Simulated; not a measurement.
**GaBPH (singlet): correlated methods under varied settings**

What do other methods and options give for GaBPH (singlet) at this geometry, and how long do they take?

Program: an electronic-structure code, Gaussian basis. Level of theory: the settings change from run to run. These are calculated values, not measurements.

18 further runs of the same task are left out: 1 for a known fault of the program, 8 that didn't finish, 9 set aside as unsound or not needed. Runs told in other sessions of the task aren't counted.

### 1 The geometry

The geometry is a PBE0/def2-TZVP stationary point (not a proven minimum). No spin-orbit coupling is included. The filled d shell of Ga may be among the frozen orbitals whatever the setting's name suggests.

4 atoms, charge 0, spin multiplicity 1.

Atoms are counted from 1 here; the program's logs count them from 0.

Bond lengths: Ga1–B2 2.229 Å, B2–P3 1.710 Å, B2–H4 1.418 Å, P3–H4 1.536 Å. Angles: Ga1–B2–P3 179.8°, Ga1–B2–H4 122.3°, P3–B2–H4 57.9°, B2–P3–H4 51.5°, B2–H4–P3 70.6°.

### 2 CCSD(T)/6-31G*

in.yaml reads:

```yaml
crystal:
  periodic: [false, false, false]
  atoms:
    - {symbol: Ga, position_ang: [0.000011, -0.274849, 2.291206]}
    - {symbol: B, position_ang: [-0.000037, -0.297198, 0.062683]}
    - {symbol: P, position_ang: [0.000017, -0.321389, -1.646823]}
    - {symbol: H, position_ang: [0.000009, 0.893437, -0.707065]}
basis:
  gaussian: {orbitals: "6-31G*"}
magnetization: {spin_polarized: true, initial_magnetization: 0}
hamiltonian: {xc: {name: B3LYP}}
correlation: {method: ccsd_t, electrons: outside_noble_gas}
```

Started as:

```bash
> dft run in.yaml --threads 1 --pin off --events-out ev --progress --plain --max-ram 2393MiB
```

The program printed:

```text
Functional definition: B3LYP
  name "B3LYP"
  cite "Stephens, Devlin, Chabalowski & Frisch, J. Phys. Chem. 98, 11623 (1994) doi:10.1021/j100096a001"
  cite "Becke, Phys. Rev. A 38, 3098 (1988) doi:10.1103/PhysRevA.38.3098"
  cite "Lee, Yang & Parr, Phys. Rev. B 37, 785 (1988) doi:10.1103/PhysRevB.37.785"
  cite "Vosko, Wilk & Nusair, Can. J. Phys. 58, 1200 (1980) doi:10.1139/p80-159"
  parameter a0 = 0.2
  parameter ax = 0.72
  parameter ac = 0.81
  exchange = (1 - a0 - ax)*slater_x + ax*b88_x + a0*exact_x
  correlation = (1 - ac)*vwn_rpa_c + ac*lyp_c
651 factors; integrals over basis functions are off by at most 8.5e-4 eV
mean field evaluation 1: about -62348.9670 eV, gradient 1.9e1 eV
mean field evaluation 2: about -62348.9994 eV, gradient 1.9e1 eV
mean field evaluation 4: about -62350.9353 eV, gradient 5.7e0 eV
mean field evaluation 8: about -62351.1811 eV, gradient 6.6e-1 eV
mean field evaluation 16: about -62351.1824 eV, gradient 5.0e-5 eV
mean field -62351.18235314 eV, -2291.3636883287 hartree, gradient 7.2e-6 eV, S^2 0.000000; 2 other end points of the search recorded, 0 dependent functions left out
20 core orbitals not correlated: weight in the atoms' cores, before any rotation towards them, 0.999 or more for the frozen orbitals, at most 0.000 for the correlated occupied ones
reference -62282.73651664 eV, -2288.8483502316 hartree; 6, 6 occupied and 45, 45 virtual orbitals, 651 factors
second order -6.54169884 eV of doubles, -0.28577767 eV of singles
cycle   1  -7.03808019 eV  change   -2.2e-1 eV  update   1.0e-1
cycle   2  -7.34324818 eV  change   -3.1e-1 eV  update   3.7e-2
cycle   3  -7.44148196 eV  change   -9.8e-2 eV  update   1.8e-2
cycle   4  -7.44485476 eV  change   -3.4e-3 eV  update   5.1e-3
cycle   5  -7.44506208 eV  change   -2.1e-4 eV  update   1.9e-3
cycle   6  -7.44482912 eV  change    2.3e-4 eV  update   7.4e-4
cycle   7  -7.44467401 eV  change    1.6e-4 eV  update   3.2e-4
cycle   8  -7.44475793 eV  change   -8.4e-5 eV  update   1.3e-4
cycle   9  -7.44474846 eV  change    9.5e-6 eV  update   5.5e-5
cycle  10  -7.44473337 eV  change    1.5e-5 eV  update   2.9e-5
cycle  11  -7.44473960 eV  change   -6.2e-6 eV  update   1.5e-5
perturbative correction -0.38041573 eV, -0.0139800200 hartree
Total energy: -62290.56167197 eV, -2289.1359193857 hartree
```

Wall time 6.5 s (1 thread of Arm Neoverse V1, shared host).

From the report: ⟨S²⟩ of the determinant 0.000 (pure singlet: 0.00); correlation -7.8252 eV; T1 0.018; largest double amplitude 0.08. The orbitals are Kohn-Sham ones, so correlation energy and T1 don't compare with those on Hartree-Fock orbitals.

### 3 CCSD(T) on RHF/cc-pVDZ

in.yaml, as its differences from that of step 2:

```diff
@@ -8,5 +8,4 @@
 basis:
-  gaussian: {orbitals: "6-31G*"}
-magnetization: {spin_polarized: true, initial_magnetization: 0}
-hamiltonian: {xc: {name: B3LYP}}
-correlation: {method: ccsd_t, electrons: outside_noble_gas}
+  gaussian: {orbitals: cc-pVDZ}
+magnetization: {spin_polarized: false}
+correlation: {method: ccsd_t, electrons: valence}
```

Launched as before.

The program printed:

```text
Functional definition: HF
  name "HF"
  cite "Fock, Z. Phys. 61, 126 (1930) doi:10.1007/BF01340294"
  parent pbe
  exchange = exact_x
  correlation = 0
692 factors; integrals over basis functions are off by at most 1.3e-3 eV
mean field evaluation 1: about -62289.6768 eV, gradient 1.4e1 eV
mean field evaluation 2: about -62289.7159 eV, gradient 1.4e1 eV
mean field evaluation 4: about -62290.9037 eV, gradient 1.7e0 eV
mean field evaluation 8: about -62290.9272 eV, gradient 1.3e-3 eV
mean field evaluation 16: about -62290.9257 eV, gradient 3.6e-1 eV
mean field evaluation 32: about -62272.9544 eV, gradient 3.7e0 eV
mean field -62290.92722819 eV, -2289.1493533289 hartree, gradient 4.4e-6 eV, S^2 0.000000; 1 other end points of the search recorded, 0 dependent functions left out; unrestricted orbitals would lower it
15 core orbitals not correlated: weight in the atoms' cores, before any rotation towards them, 1.000 or more for the frozen orbitals, at most 0.000 for the correlated occupied ones
reference -62290.92722819 eV, -2289.1493533289 hartree; 11, 11 occupied and 38, 38 virtual orbitals, 692 factors
second order -6.99003080 eV of doubles, -0.00000000 eV of singles
cycle   1  -7.54764276 eV  change   -5.6e-1 eV  update   1.0e-1
cycle   2  -7.91120747 eV  change   -3.6e-1 eV  update   3.7e-2
cycle   3  -7.98398991 eV  change   -7.3e-2 eV  update   1.8e-2
cycle   4  -7.98236558 eV  change    1.6e-3 eV  update   5.6e-3
cycle   5  -7.98263566 eV  change   -2.7e-4 eV  update   2.4e-3
cycle   6  -7.98212602 eV  change    5.1e-4 eV  update   1.0e-3
cycle   7  -7.98206128 eV  change    6.5e-5 eV  update   4.2e-4
cycle   8  -7.98218476 eV  change   -1.2e-4 eV  update   1.8e-4
cycle   9  -7.98217071 eV  change    1.4e-5 eV  update   9.1e-5
cycle  10  -7.98214879 eV  change    2.2e-5 eV  update   5.1e-5
cycle  11  -7.98215502 eV  change   -6.2e-6 eV  update   2.3e-5
perturbative correction -0.39867910 eV, -0.0146511866 hartree
Total energy: -62299.30806230 eV, -2289.4573433019 hartree
```

Wall time 2.7 s (1 thread of Arm Neoverse V1, shared host).

From the report: correlation -8.3808 eV; T1 0.016; largest double amplitude 0.08.

### 4 MP2 on RHF/cc-pVDZ

in.yaml, as its differences from that of step 3:

```diff
@@ -10,2 +10,3 @@
 magnetization: {spin_polarized: false}
-correlation: {method: ccsd_t, electrons: valence}
+correlation: {method: mp2, electrons: all}
+scf: {lower_state_search: off}
```

Launched as before.

The program printed:

```text
Functional definition: HF
  name "HF"
  cite "Fock, Z. Phys. 61, 126 (1930) doi:10.1007/BF01340294"
  parent pbe
  exchange = exact_x
  correlation = 0
these checks for a lower state are left out or cut short: stability, starts, cluster_reference, orbital_swaps, neighbouring_geometries, increment
692 factors; integrals over basis functions are off by at most 1.3e-3 eV
mean field evaluation 1: about -62289.6768 eV, gradient 1.4e1 eV
mean field evaluation 2: about -62289.7159 eV, gradient 1.4e1 eV
mean field evaluation 4: about -62290.9037 eV, gradient 1.7e0 eV
mean field evaluation 8: about -62290.9272 eV, gradient 1.3e-3 eV
mean field -62290.92722819 eV, -2289.1493533289 hartree, gradient 4.4e-6 eV, S^2 0.000000; 0 other end points of the search recorded, 0 dependent functions left out
reference -62290.92722819 eV, -2289.1493533289 hartree; 26, 26 occupied and 38, 38 virtual orbitals, 692 factors
second order -7.46353379 eV of doubles, -0.00000000 eV of singles
Total energy: -62298.39076198 eV, -2289.4236331368 hartree
Checks for a lower state left out: stability, starts, cluster_reference, orbital_swaps, neighbouring_geometries, increment
```

Run time: 0.75 s. Hardware: 1 thread of Arm Neoverse V1, shared host.

### 5 BCCD(T) on UHF/6-31G

in.yaml, as its differences from that of step 4:

```diff
@@ -8,5 +8,4 @@
 basis:
-  gaussian: {orbitals: cc-pVDZ}
-magnetization: {spin_polarized: false}
-correlation: {method: mp2, electrons: all}
-scf: {lower_state_search: off}
+  gaussian: {orbitals: 6-31G}
+magnetization: {spin_polarized: true, initial_magnetization: 0}
+correlation: {method: bccd_t, electrons: outside_noble_gas}
```

Same command.

The program printed:

```text
Functional definition: HF
  name "HF"
  cite "Fock, Z. Phys. 61, 126 (1930) doi:10.1007/BF01340294"
  parent pbe
  exchange = exact_x
  correlation = 0
551 factors; integrals over basis functions are off by at most 2.9e-4 eV
mean field evaluation 1: about -62279.7803 eV, gradient 9.2e0 eV
mean field evaluation 2: about -62279.8618 eV, gradient 9.2e0 eV
mean field evaluation 4: about -62280.8854 eV, gradient 1.8e0 eV
mean field evaluation 8: about -62280.9215 eV, gradient 1.2e-1 eV
mean field evaluation 16: about -62280.8230 eV, gradient 4.0e-1 eV
mean field evaluation 32: about -62280.9164 eV, gradient 1.1e-1 eV
mean field evaluation 64: about -62280.9212 eV, gradient 8.7e-2 eV
mean field evaluation 96: about -62278.9236 eV, gradient 3.0e0 eV
mean field evaluation 128: about -62277.9956 eV, gradient 5.7e-2 eV
mean field evaluation 160: about -62276.9321 eV, gradient 7.5e-4 eV
mean field evaluation 192: about -62279.1984 eV, gradient 1.3e-2 eV
mean field evaluation 224: about -62279.1716 eV, gradient 5.2e-4 eV
mean field evaluation 256: about -62276.1382 eV, gradient 3.3e0 eV
mean field -62280.92198179 eV, -2288.7816673055 hartree, gradient 8.1e-6 eV, S^2 0.000000; 9 other end points of the search recorded, 0 dependent functions left out
determinant -62280.92198179 eV, -2288.7816673055 hartree, with singles and doubles -62285.68754845 eV, -2288.9567986500 hartree
determinant -62279.19839438 eV, -2288.7183266366 hartree, with singles and doubles -62283.74555604 eV, -2288.8854317453 hartree
determinant -62279.17156241 eV, -2288.7173405800 hartree, with singles and doubles -62283.62089031 eV, -2288.8808503642 hartree
determinant -62277.99599857 eV, -2288.6741394054 hartree, with singles and doubles -62282.18085789 eV, -2288.8279301492 hartree
20 core orbitals not correlated: weight in the atoms' cores, before any rotation towards them, 0.997 or more for the frozen orbitals, at most 0.001 for the correlated occupied ones
reference -62280.92198179 eV, -2288.7816673055 hartree; 6, 6 occupied and 27, 27 virtual orbitals, 551 factors
second order -4.02772577 eV of doubles, -0.00000000 eV of singles
cycle   1  -4.74835152 eV  change    1.7e-2 eV  update   1.9e-2
cycle   2  -4.74445422 eV  change    3.9e-3 eV  update   6.4e-3
cycle   3  -4.74618887 eV  change   -1.7e-3 eV  update   1.4e-3
cycle   4  -4.74559757 eV  change    5.9e-4 eV  update   4.8e-4
cycle   5  -4.74586900 eV  change   -2.7e-4 eV  update   2.3e-4
cycle   6  -4.74589852 eV  change   -3.0e-5 eV  update   9.8e-5
cycle   7  -4.74589372 eV  change    4.8e-6 eV  update   4.0e-5
cycle   8  -4.74589358 eV  change    1.4e-7 eV  update   1.7e-5
cycle   9  -4.74589149 eV  change    2.1e-6 eV  update   7.9e-6
perturbative correction -0.20961921 eV, -0.0077033640 hartree
Total energy: -62285.87749249 eV, -2288.9637789648 hartree
```

Run time: 6 s. Hardware: 1 thread of Arm Neoverse V1, shared host.

From the report: ⟨S²⟩ of the determinant 0.000 (pure singlet: 0.00); correlation -4.9555 eV; largest double amplitude 0.08.

### 6 MP2 on UHF/6-31G

in.yaml, as its differences from that of step 5:

```diff
@@ -10,2 +10,3 @@
 magnetization: {spin_polarized: true, initial_magnetization: 0}
-correlation: {method: bccd_t, electrons: outside_noble_gas}
+correlation: {method: mp2, electrons: outside_noble_gas}
+accuracy: high
```

The command is unchanged.

The program printed:

```text
Functional definition: HF
  name "HF"
  cite "Fock, Z. Phys. 61, 126 (1930) doi:10.1007/BF01340294"
  parent pbe
  exchange = exact_x
  correlation = 0
984 factors; integrals over basis functions are off by at most 7.1e-9 eV
mean field evaluation 1: about -62279.8001 eV, gradient 9.1e0 eV
mean field evaluation 2: about -62279.8633 eV, gradient 9.2e0 eV
mean field evaluation 4: about -62280.8862 eV, gradient 1.8e0 eV
mean field evaluation 8: about -62280.9217 eV, gradient 1.2e-1 eV
mean field evaluation 16: about -62280.8134 eV, gradient 8.4e-1 eV
mean field evaluation 32: about -62280.8061 eV, gradient 8.6e-1 eV
mean field -62280.92215894 eV, -2288.7816738159 hartree, gradient 3.7e-8 eV, S^2 0.000000; 6 other end points of the search recorded, 0 dependent functions left out
20 core orbitals not correlated: weight in the atoms' cores, before any rotation towards them, 0.997 or more for the frozen orbitals, at most 0.001 for the correlated occupied ones
reference -62280.92215894 eV, -2288.7816738159 hartree; 6, 6 occupied and 27, 27 virtual orbitals, 984 factors
second order -4.02777784 eV of doubles, -0.00000000 eV of singles
Total energy: -62284.94993678 eV, -2288.9296919213 hartree
```

Run time: 3.1 s. Hardware: 1 thread of Arm Neoverse V1, shared host.

From the report: ⟨S²⟩ of the determinant 0.000 (pure singlet: 0.00).

### 7 CCSD(T) on RHF/cc-pVDZ

in.yaml, as its differences from that of step 6:

```diff
@@ -8,5 +8,4 @@
 basis:
-  gaussian: {orbitals: 6-31G}
-magnetization: {spin_polarized: true, initial_magnetization: 0}
-correlation: {method: mp2, electrons: outside_noble_gas}
-accuracy: high
+  gaussian: {orbitals: cc-pVDZ}
+magnetization: {spin_polarized: false}
+correlation: {method: ccsd_t, electrons: all}
```

Same command.

The program printed:

```text
Functional definition: HF
  name "HF"
  cite "Fock, Z. Phys. 61, 126 (1930) doi:10.1007/BF01340294"
  parent pbe
  exchange = exact_x
  correlation = 0
692 factors; integrals over basis functions are off by at most 1.3e-3 eV
mean field evaluation 1: about -62289.6768 eV, gradient 1.4e1 eV
mean field evaluation 2: about -62289.7159 eV, gradient 1.4e1 eV
mean field evaluation 4: about -62290.9037 eV, gradient 1.7e0 eV
mean field evaluation 8: about -62290.9272 eV, gradient 1.3e-3 eV
mean field evaluation 16: about -62290.9257 eV, gradient 3.6e-1 eV
mean field evaluation 32: about -62272.9544 eV, gradient 3.7e0 eV
mean field -62290.92722819 eV, -2289.1493533289 hartree, gradient 4.4e-6 eV, S^2 0.000000; 1 other end points of the search recorded, 0 dependent functions left out; unrestricted orbitals would lower it
reference -62290.92722819 eV, -2289.1493533289 hartree; 26, 26 occupied and 38, 38 virtual orbitals, 692 factors
second order -7.46353379 eV of doubles, -0.00000000 eV of singles
cycle   1  -7.96482347 eV  change   -5.0e-1 eV  update   1.0e-1
cycle   2  -8.33978683 eV  change   -3.7e-1 eV  update   3.7e-2
cycle   3  -8.41359738 eV  change   -7.4e-2 eV  update   1.8e-2
cycle   4  -8.41138616 eV  change    2.2e-3 eV  update   5.6e-3
cycle   5  -8.41192016 eV  change   -5.3e-4 eV  update   2.5e-3
cycle   6  -8.41134893 eV  change    5.7e-4 eV  update   1.1e-3
cycle   7  -8.41124798 eV  change    1.0e-4 eV  update   4.2e-4
cycle   8  -8.41137231 eV  change   -1.2e-4 eV  update   1.8e-4
cycle   9  -8.41136445 eV  change    7.9e-6 eV  update   9.2e-5
cycle  10  -8.41134069 eV  change    2.4e-5 eV  update   5.2e-5
perturbative correction -0.42177472 eV, -0.0154999349 hartree
Total energy: -62299.76034360 eV, -2289.4739643329 hartree
```

It took 11 s on 1 thread of Arm Neoverse V1, shared host.

From the report: correlation -8.8331 eV; T1 0.010; largest double amplitude 0.08.

[end of part 1 of 2]
